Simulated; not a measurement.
# InP: a line through an energy map

Aim: follow the energy of InP (P6_3mc, No. 186; 4 atoms in the cell) along one coordinate, equal normal strain along x, y and z, with the other held at amplitude of mode 4 (50 cm⁻¹) = −0.215 Å.

Computed with an electronic-structure code (DFT PBEsol, scalar-relativistic, plane waves, PAW, unless a step's input says otherwise).

### 1 The system as given

It takes space group P6_3mc (No. 186, hexagonal). Conventional cell: a = 4.149 Å, b = 4.149 Å, c = 6.811 Å, α = 90.00°, β = 90.00°, γ = 120.00°. In (site symmetry 3m) is surrounded by 4 P at 2.54 to 2.55 Å. P (site symmetry 3m) is surrounded by 4 In at 2.54 to 2.55 Å.

Coordinates:

```
In P
1.0
     4.14869    0.00000    0.00000
    -2.07434    3.59287    0.00000
     0.00000    0.00000    6.81099
In P
2 2
Cartesian
  2.0743 1.1976 3.4070
  0.0000 2.3952 0.0015
  2.0743 1.1976 5.9581
  0.0000 2.3952 2.5526
```

It goes back to a database entry, which need not be the stable form.

It is the result of an earlier relaxation at this level (volume 25.38 Å³/atom; gap on the mesh: 0.63 eV).

### 2 Plan of the line

The energy is mapped over a normal mode and a strain (zone-centre modes of the cell shown) (x along [1 0 0], y along [1 2 0], z along [0 0 1] of the conventional cell).

First coordinate, amplitude of mode 4 (50 cm⁻¹), largest displacement in the unstrained cell: 7 values from −0.215 Å. Second coordinate, equal normal strain along x, y and z: 7 values from −2.50 %.

Nothing else is relaxed (the pattern is fixed in fractional coordinates). Energies count from the relaxed high-symmetry cell. Points are written as (first, second).

The modes come from a phonon run on the reference cell, made beforehand.

Displacement patterns for an amplitude of 1 (Å):

| atom | x1 | y1 | z1 |
| --- | --- | --- | --- |
| In1 | 1.000 | 0.000 | 0.000 |
| In2 | -1.000 | 0.000 | 0.000 |
| P3 | -0.896 | 0.000 | 0.000 |
| P4 | 0.896 | 0.000 | 0.000 |

### 3 The run at (−0.215 Å, −2.50 %)

Contents of input.yaml:

```yaml
crystal:
  lattice:
    - [4.0449682529, 0.0, 0.0]
    - [-2.0224841265, 3.5030452645, 0.0]
    - [0.0, 0.0, 6.6407115508]
  atoms:
    - { symbol: In, position: [0.6148430214, 0.3333333333, 0.5002244452] }
    - { symbol: In, position: [0.3851569786, 0.6666666667, 0.0002244452] }
    - { symbol: P, position: [0.7130782108, 0.3333333333, 0.8747765548] }
    - { symbol: P, position: [0.2869217892, 0.6666666667, 0.3747765548] }
basis:
  ecutwfc: 420
kpoints:
  mp_grid: { grid: [9, 9, 4] }
hamiltonian:
  xc: pbesol
scf:
  occupations: { method: gaussian, width: 0.05 }
output:
  forces: true
  stress: true
  eigenvalues: true
```

On the command line:

```console
$ dft run input.yaml --threads 1 --pin off --max-ram 2048MiB --backend cpu --events-out ev --progress --plain --runs-dir out
```

What it wrote, cut to the lines that bear on the results:

```text
Warning: RAYON_NUM_THREADS=1 ignored (pool sized by the plan → 1); use --threads N
[...]
Pseudopotentials: kind: paw
Pseudopotential: In, paw, valence charge 13, recommended cutoff 420 eV (normal), In.paw
Pseudopotential: P, paw, valence charge 5, recommended cutoff 420 eV (normal), P.paw
Functional definition: PBEsol
[...]
Crystal: 4 atoms, lattice volume = 94.097 Å³
Basis set: ecut = 420 eV, 1811 PW (Γ), exchange–correlation on 60×60×90 points (8 copies of the dense FFT grid, shifted against one another)
Bands: 22, of which v1, the nominal top of the filled ones, is band 18 counted from 1 (17 counted from 0)
Symmetry: 2 space group operations
Space group: P21 (ITA 4), of the structure as read, at distance tolerance 4.5e-5 Å
k-points: 123 of 324 (time reversal used)
[...]
SCF iter   1: F=—  HF=-12531.557245 eV  |F-HF|=—  |Δ(HF+E_count)|=         —  Δρ=5.63e-3  dr2=4.49e-2  ethr=1.77e-3  ⟨swp⟩=8.0  Hψ=15078  notcnv=0
[...]
SCF iter   6: F=-12531.541940 eV  HF=-12531.541940 eV  |F-HF|=1.04e-7  |Δ(HF+E_count)|=   2.67e-6  Δρ=8.60e-6  dr2=8.55e-8  ethr=2.78e-10  ⟨swp⟩=5.6  Hψ=14365  notcnv=0
[...]
SCF converged after 6 iterations
Free energy (F): -12531.541940 eV
[...]
E sigma→0 (E₀):  -12531.541940 eV
Fermi energy:    8.353121 eV
[...]
--- Forces (eV/Å), atoms counted from 1 ---
  atom   1  In     0.24259786    -0.03372054     0.21419734
  atom   2  In    -0.24259786     0.03372054     0.21419734
  atom   3  P      0.01171560    -0.00491286    -0.21419408
  atom   4  P     -0.01171560     0.00491286    -0.21419408
[...]
--- Stress (GPa, compression-positive) ---
        5.786551       0.103665       0.000000
        0.103665       6.124105       0.000000
        0.000000       0.000000       4.515228
  P = ⅓ Tr σ = 5.4753 GPa (54.753 kbar)
--- Band table (eV; the first three rows and the last of 123) ---
  k-point 0: bands = ["-6.6715", "-6.5448", "-6.5409", "-6.5159", "-6.5025", "-6.4871", "-6.3775", "-6.3539", "-6.3451", "-6.3131", "-4.2273", "-2.2858", "1.6677", "6.6778", "6.7555", "7.6511", "7.7740", "7.8753", "8.8310", "9.1809", "11.4140", "11.9230"]
[...]
```

Wall time 24 s (1 thread of Arm Neoverse V1, shared host); peak memory 0.46 GiB.

On the map this point reads 172 meV.

### 4 Point (−0.215 Å, −1.67 %)

Edit input.yaml of step 3 so:

```diff
@@ -2,5 +2,5 @@
   lattice:
-    - [4.0449682529, 0.0, 0.0]
-    - [-2.0224841265, 3.5030452645, 0.0]
-    - [0.0, 0.0, 6.6407115508]
+    - [4.0794023416, 0.0, 0.0]
+    - [-2.0397011708, 3.5328660601, 0.0]
+    - [0.0, 0.0, 6.6972427363]
   atoms:
```

On the command line:

```console
$ dft run input.yaml --threads 1 --pin off --max-ram 2048MiB --backend cpu --events-out ev --progress --plain --runs-dir out
```

What it wrote, cut to the lines that bear on the results:

```text
[...]
SCF converged after 6 iterations
Free energy (F): -12531.607824 eV
[...]
E sigma→0 (E₀):  -12531.607824 eV
Fermi energy:    7.941404 eV
[...]
--- Forces (eV/Å), atoms counted from 1 ---
  atom   1  In     0.24503985    -0.03274483     0.18954881
  atom   2  In    -0.24503985     0.03274483     0.18954881
  atom   3  P     -0.02077833    -0.00497063    -0.18954113
  atom   4  P      0.02077833     0.00497063    -0.18954113
[...]
--- Stress (GPa, compression-positive) ---
        3.530717       0.176640       0.000000
        0.176640       3.879149       0.000000
        0.000000       0.000000       2.442283
  P = ⅓ Tr σ = 3.2840 GPa (32.840 kbar)
--- Band table (eV; the first three rows and the last of 123) ---
  k-point 0: bands = ["-6.9368", "-6.8233", "-6.8183", "-6.7970", "-6.7840", "-6.7690", "-6.6690", "-6.6464", "-6.6386", "-6.6096", "-4.3824", "-2.5316", "1.4735", "6.3724", "6.4476", "7.3107", "7.4336", "7.5315", "8.3513", "8.7825", "11.0823", "11.5861"]
[...]
```

Run time: 24 s. Hardware: 1 thread of Arm Neoverse V1, shared host; peak memory 0.46 GiB.

Energy on the map's scale: 107 meV.

### 5 Point (−0.215 Å, −0.83 %)

Edit input.yaml of step 4 so:

```diff
@@ -2,5 +2,5 @@
   lattice:
-    - [4.0794023416, 0.0, 0.0]
-    - [-2.0397011708, 3.5328660601, 0.0]
-    - [0.0, 0.0, 6.6972427363]
+    - [4.1142512989, 0.0, 0.0]
+    - [-2.0571256494, 3.5630461424, 0.0]
+    - [0.0, 0.0, 6.7544550204]
   atoms:
```

On the command line:

```console
$ dft run input.yaml --threads 1 --pin off --max-ram 2048MiB --backend cpu --events-out ev --progress --plain --runs-dir out
```

What it wrote, cut to the lines that bear on the results:

```text
[...]
SCF converged after 6 iterations
Free energy (F): -12531.643282 eV
[...]
E sigma→0 (E₀):  -12531.643282 eV
Fermi energy:    7.538187 eV
[...]
--- Forces (eV/Å), atoms counted from 1 ---
  atom   1  In     0.24652522    -0.03181115     0.16641972
  atom   2  In    -0.24652522     0.03181115     0.16641972
  atom   3  P     -0.05098041    -0.00503225    -0.16640735
  atom   4  P      0.05098041     0.00503225    -0.16640735
[...]
--- Stress (GPa, compression-positive) ---
        1.504277       0.242271       0.000000
        0.242272       1.860800       0.000000
        0.000000       0.000000       0.584369
  P = ⅓ Tr σ = 1.3165 GPa (13.165 kbar)
--- Band table (eV; the first three rows and the last of 123) ---
  k-point 0: bands = ["-7.2003", "-7.0989", "-7.0929", "-7.0752", "-7.0625", "-7.0479", "-6.9569", "-6.9352", "-6.9282", "-6.9020", "-4.5345", "-2.7714", "1.2826", "6.0739", "6.1473", "6.9790", "7.1017", "7.1964", "7.8799", "8.3919", "10.7569", "11.2549"]
[...]
```

Wall time 26 s (1 thread of Arm Neoverse V1, shared host); peak memory 0.47 GiB.

On the map this point reads 71 meV.

### 6 The run at (−0.215 Å, 0.00 %)

Edit input.yaml of step 5 so:

```diff
@@ -2,5 +2,5 @@
   lattice:
-    - [4.1142512989, 0.0, 0.0]
-    - [-2.0571256494, 3.5630461424, 0.0]
-    - [0.0, 0.0, 6.7544550204]
+    - [4.1486853876, 0.0, 0.0]
+    - [-2.0743426938, 3.592866938, 0.0]
+    - [0.0, 0.0, 6.8109862059]
   atoms:
```

On the command line:

```console
$ dft run input.yaml --threads 1 --pin off --max-ram 2048MiB --backend cpu --events-out ev --progress --plain --runs-dir out
```

What it wrote, cut to the lines that bear on the results:

```text
[...]
SCF converged after 7 iterations
Free energy (F): -12531.650122 eV
[...]
E sigma→0 (E₀):  -12531.650122 eV
Fermi energy:    7.152765 eV
[...]
--- Forces (eV/Å), atoms counted from 1 ---
  atom   1  In     0.24711553    -0.03093469     0.14522030
  atom   2  In    -0.24711553     0.03093469     0.14522030
  atom   3  P     -0.07832413    -0.00509994    -0.14522162
  atom   4  P      0.07832413     0.00509994    -0.14522162
[...]
--- Stress (GPa, compression-positive) ---
       -0.267835       0.299665       0.000000
        0.299665       0.094189       0.000000
        0.000000       0.000000      -1.036099
  P = ⅓ Tr σ = -0.4032 GPa (-4.032 kbar)
--- Band table (eV; the first three rows and the last of 123) ---
  k-point 0: bands = ["-7.4557", "-7.3652", "-7.3583", "-7.3438", "-7.3314", "-7.3171", "-7.2344", "-7.2136", "-7.2074", "-7.1838", "-4.6804", "-2.9999", "1.0994", "5.7888", "5.8611", "6.6634", "6.7852", "6.8774", "7.4281", "8.0180", "10.4451", "10.9369"]
[...]
```

Wall time 28 s (1 thread of Arm Neoverse V1, shared host); peak memory 0.48 GiB.

On the map this point reads 64 meV.

### 7 The run at (−0.215 Å, 0.83 %)

Edit input.yaml of step 6 so:

```diff
@@ -2,5 +2,5 @@
   lattice:
-    - [4.1486853876, 0.0, 0.0]
-    - [-2.0743426938, 3.592866938, 0.0]
-    - [0.0, 0.0, 6.8109862059]
+    - [4.1831194763, 0.0, 0.0]
+    - [-2.0915597382, 3.6226877336, 0.0]
+    - [0.0, 0.0, 6.8675173914]
   atoms:
@@ -22 +22,5 @@
   eigenvalues: true
+  write_density: true
+  write_potential: true
+  elf: true
+  volumetric_format: npy
```

On the command line:

```console
$ dft run input.yaml --threads 1 --pin off --max-ram 2048MiB --backend cpu --events-out ev --progress --plain --runs-dir out
```

What it wrote, cut to the lines that bear on the results:

```text
[...]
SCF converged after 7 iterations
Free energy (F): -12531.631343 eV
[...]
E sigma→0 (E₀):  -12531.631343 eV
Fermi energy:    6.780280 eV
[...]
--- Forces (eV/Å), atoms counted from 1 ---
  atom   1  In     0.24686762    -0.03010842     0.12556290
  atom   2  In    -0.24686762     0.03010842     0.12556290
  atom   3  P     -0.10334544    -0.00517654    -0.12556330
  atom   4  P      0.10334544     0.00517654    -0.12556330
[...]
--- Stress (GPa, compression-positive) ---
       -1.832550       0.350235       0.000000
        0.350235      -1.467233       0.000000
        0.000000       0.000000      -2.462431
  P = ⅓ Tr σ = -1.9207 GPa (-19.207 kbar)
--- Band table (eV; the first three rows and the last of 123) ---
  k-point 0: bands = ["-7.7063", "-7.6257", "-7.6178", "-7.6064", "-7.5943", "-7.5802", "-7.5053", "-7.4852", "-7.4798", "-7.4585", "-4.8221", "-3.2206", "0.9213", "5.5128", "5.5851", "6.3593", "6.4795", "6.5699", "6.9906", "7.6557", "10.1427", "10.6278"]
[...]
```

Run time: 40 s. Hardware: 1 thread of Arm Neoverse V1, shared host; peak memory 0.47 GiB.

Density in the ac plane at y = 0.333 (fractional), which holds In and P.

Ten even steps from ' ' (0.03 e/Å³) to '@' (11.41 e/Å³):
```
                            
                            
                            
                            
                            
                            
                            
                ......      
              --****--..    
            ..==@@@@++..    
              --****--..    
                ......      
                            
                            
                            
                            
                            
                            
                            
                            
```
Columns run along a and rows up along c, over one cell in 14 and 20 even steps from the bottom left corner. Atoms in the plane (fractional): In at (0.61, 0.50), P at (0.71, 0.87).

ELF in the same plane.

Ten even steps from '0' (0.00) to '9' (0.88):
```
74222479963699
85222589710189
85212478610179
74111368875788
52000257999997
20000235678875
10001222223332
11112222222222
22333231001222
45553220000223
67765221001224
77776322222225
77766422222236
66654322222234
44543210000112
22322100000001
11221110000000
12222222333221
32222245776664
53222368988887
```
Columns run along a and rows up along c, over one cell in 14 and 20 even steps from the bottom left corner. Atoms in the plane (fractional): In at (0.61, 0.50), P at (0.71, 0.87).

Both are smooth PAW fields of the valence electrons: close to the nuclei they are not physical.

The highest ELF values outside the cores: 0.90 on the P–In line, 0.9 Å from P; 0.89 in the shell around P, 0.8 Å from P.

On the map this point reads 83 meV.

### 8 The run at (−0.215 Å, 1.67 %)

Edit input.yaml of step 7 so:

```diff
@@ -2,5 +2,5 @@
   lattice:
-    - [4.1831194763, 0.0, 0.0]
-    - [-2.0915597382, 3.6226877336, 0.0]
-    - [0.0, 0.0, 6.8675173914]
+    - [4.2179684336, 0.0, 0.0]
+    - [-2.1089842168, 3.6528678158, 0.0]
+    - [0.0, 0.0, 6.9247296755]
   atoms:
```

On the command line:

```console
$ dft run input.yaml --threads 1 --pin off --max-ram 2048MiB --backend cpu --events-out ev --progress --plain --runs-dir out
```

What it wrote, cut to the lines that bear on the results:

```text
Warning: RAYON_NUM_THREADS=1 ignored (pool sized by the plan → 1); use --threads N
[...]
[... 4 set-up lines as earlier in the session ...]
[...]
Crystal: 4 atoms, lattice volume = 106.694 Å³
Basis set: ecut = 420 eV, 2069 PW (Γ), exchange–correlation on 60×60×96 points (8 copies of the dense FFT grid, shifted against one another)
Bands: 22, of which v1, the nominal top of the filled ones, is band 18 counted from 1 (17 counted from 0)
[... 1 set-up line as earlier in the session ...]
Space group: P21 (ITA 4), of the structure as read, at distance tolerance 4.7e-5 Å
k-points: 123 of 324 (time reversal used)
[...]
SCF converged after 7 iterations
Free energy (F): -12531.588592 eV
[...]
E sigma→0 (E₀):  -12531.588592 eV
Entropy (-TS):   -0.000000 eV (-0.000 meV/atom)
Fermi energy:    6.416433 eV
[...]
--- Forces (eV/Å), atoms counted from 1 ---
  atom   1  In     0.24586107    -0.02932168     0.10707691
  atom   2  In    -0.24586107     0.02932168     0.10707691
  atom   3  P     -0.12641918    -0.00526373    -0.10707566
  atom   4  P      0.12641918     0.00526373    -0.10707566
[...]
--- Stress (GPa, compression-positive) ---
       -3.224486       0.394909       0.000000
        0.394909      -2.857836       0.000000
        0.000000       0.000000      -3.726791
  P = ⅓ Tr σ = -3.2697 GPa (-32.697 kbar)
--- Band table (eV; the first three rows and the last of 123) ---
  k-point 0: bands = ["-7.9549", "-7.8833", "-7.8745", "-7.8660", "-7.8542", "-7.8403", "-7.7726", "-7.7532", "-7.7485", "-7.7294", "-4.9616", "-3.4362", "0.7460", "5.2419", "5.3155", "6.0627", "6.1798", "6.2699", "6.5630", "7.3006", "9.8457", "10.3237"]
[...]
```

Run time: 38 s. Hardware: 1 thread of Arm Neoverse V1, shared host; peak memory 0.48 GiB.

Density in the ac plane at y = 0.333 (fractional), which holds In and P.

Ten even steps from ' ' (0.03 e/Å³) to '@' (11.29 e/Å³):
```
                            
                            
                            
                            
                            
                            
                            
                ......      
              ::****--..    
            ..==@@@@++..    
              ::++**--..    
                ......      
                            
                            
                            
                            
                            
                            
                            
                            
```
Columns run along a and rows up along c, over one cell in 14 and 20 even steps from the bottom left corner. Atoms in the plane (fractional): In at (0.61, 0.50), P at (0.71, 0.87).

ELF in the same plane.

Ten even steps from ' ' (0.00) to '@' (0.88):
```
##==::::::==##@@@@**--**@@@@
%%++::::::++%%@@##..  ..%%@@
%%++::..::==##%%**    ..##@@
##==......--**%%%%##**##%%%%
++::    ..::++##@@@@@@@@@@##
::        ::--++**##%%%%##++
..      ..::::::::::------::
..  ....::::::--::::::::::::
::::------::::..    ..::::::
==++++++==::::        ::::--
**####**++::::..    ..::::==
########**--::--::::::::::++
######**++==::::::::::::--++
******++==--::::::::::::--==
========--::..        ....::
..::--::::..              ..
....::::......              
....::::::::::::------::::..
--::::::::::==++**##****++==
++--::::::--++%%%%%%%%%%%%##
```
Columns run along a and rows up along c, over one cell in 14 and 20 even steps from the bottom left corner. Atoms in the plane (fractional): In at (0.61, 0.50), P at (0.71, 0.87).

Both are smooth PAW fields of the valence electrons: close to the nuclei they are not physical.

Maxima of ELF outside the ion cores: 0.91 on the P–In line, 0.9 Å from P; 0.90 in the shell around P, 0.7 Å from P.

On the map this point reads 126 meV.

### 9 Point (−0.215 Å, 2.50 %)

Edit input.yaml of step 8 so:

```diff
@@ -2,5 +2,5 @@
   lattice:
-    - [4.2179684336, 0.0, 0.0]
-    - [-2.1089842168, 3.6528678158, 0.0]
-    - [0.0, 0.0, 6.9247296755]
+    - [4.2524025223, 0.0, 0.0]
+    - [-2.1262012612, 3.6826886114, 0.0]
+    - [0.0, 0.0, 6.981260861]
   atoms:
@@ -22,5 +22 @@
   eigenvalues: true
-  write_density: true
-  write_potential: true
-  elf: true
-  volumetric_format: npy
```

On the command line:

```console
$ dft run input.yaml --threads 1 --pin off --max-ram 2048MiB --backend cpu --events-out ev --progress --plain --runs-dir out
```

What it wrote, cut to the lines that bear on the results:

```text
Warning: RAYON_NUM_THREADS=1 ignored (pool sized by the plan → 1); use --threads N
[...]
[... 4 set-up lines as earlier in the session ...]
[...]
Crystal: 4 atoms, lattice volume = 109.328 Å³
Basis set: ecut = 420 eV, 2105 PW (Γ), exchange–correlation on 60×60×96 points (8 copies of the dense FFT grid, shifted against one another)
Bands: 22, of which v1, the nominal top of the filled ones, is band 18 counted from 1 (17 counted from 0)
[... 1 set-up line as earlier in the session ...]
Space group: P21 (ITA 4), of the structure as read, at distance tolerance 4.8e-5 Å
k-points: 123 of 324 (time reversal used)
[...]
SCF converged after 7 iterations
Free energy (F): -12531.524995 eV
[...]
E sigma→0 (E₀):  -12531.524991 eV
Entropy (-TS):   -0.000009 eV (-0.002 meV/atom)
Fermi energy:    6.070690 eV
[...]
--- Forces (eV/Å), atoms counted from 1 ---
  atom   1  In     0.24417078    -0.02857778     0.08998419
  atom   2  In    -0.24417078     0.02857778     0.08998419
  atom   3  P     -0.14709009    -0.00536139    -0.08998273
  atom   4  P      0.14709009     0.00536139    -0.08998273
[...]
--- Stress (GPa, compression-positive) ---
       -4.427536       0.432685       0.000000
        0.432685      -4.061526       0.000000
        0.000000       0.000000      -4.813708
  P = ⅓ Tr σ = -4.4343 GPa (-44.343 kbar)
--- Band table (eV; the first three rows and the last of 123) ---
  k-point 0: bands = ["-8.1956", "-8.1320", "-8.1223", "-8.1164", "-8.1049", "-8.0912", "-8.0302", "-8.0114", "-8.0073", "-7.9902", "-5.0957", "-3.6421", "0.5774", "4.9819", "5.0585", "5.7802", "5.8912", "5.9840", "6.1574", "6.9609", "9.5610", "10.0315"]
[...]
```

Wall time 28 s (1 thread of Arm Neoverse V1, shared host); peak memory 0.49 GiB.

Energy on the map's scale: 189 meV.

### 10 The line in numbers

```
equal normal strain along x, y and z (%)  step  energy (meV)  slope (meV per %)  pressure (GPa)  band gap on the k-mesh (eV)  largest force on an atom (eV/Å)
                                   −2.50     3           172                −99             5.5                         0.96                            0.325
                                   −1.67     4           107                −60             3.3                         0.82                            0.312
                                   −0.83     5            71                −25             1.3                         0.68                            0.299
                                    0.00     6            64                  8            −0.4                         0.55                            0.288
                                    0.83     7            83                 37            −1.9                         0.42                            0.279
                                    1.67     8           126                 64            −3.3                         0.29                            0.270
                                    2.50     9           189                 89            −4.4                         0.17                            0.262
```

Energies count from the relaxed high-symmetry cell. Slopes come from the forces and the stress, not from differences of energies.

In words: Along the line the energy is lowest at 0.00 %, 64 meV from the zero. A fit to energies and slopes at the lowest point and its two neighbours puts the minimum at −0.203 %, with a curvature of about 38 meV per %². The highest point, at 2.50 %, lies 125 meV above the lowest. This is one cut through a surface in two coordinates; the map's lowest point lies off it.
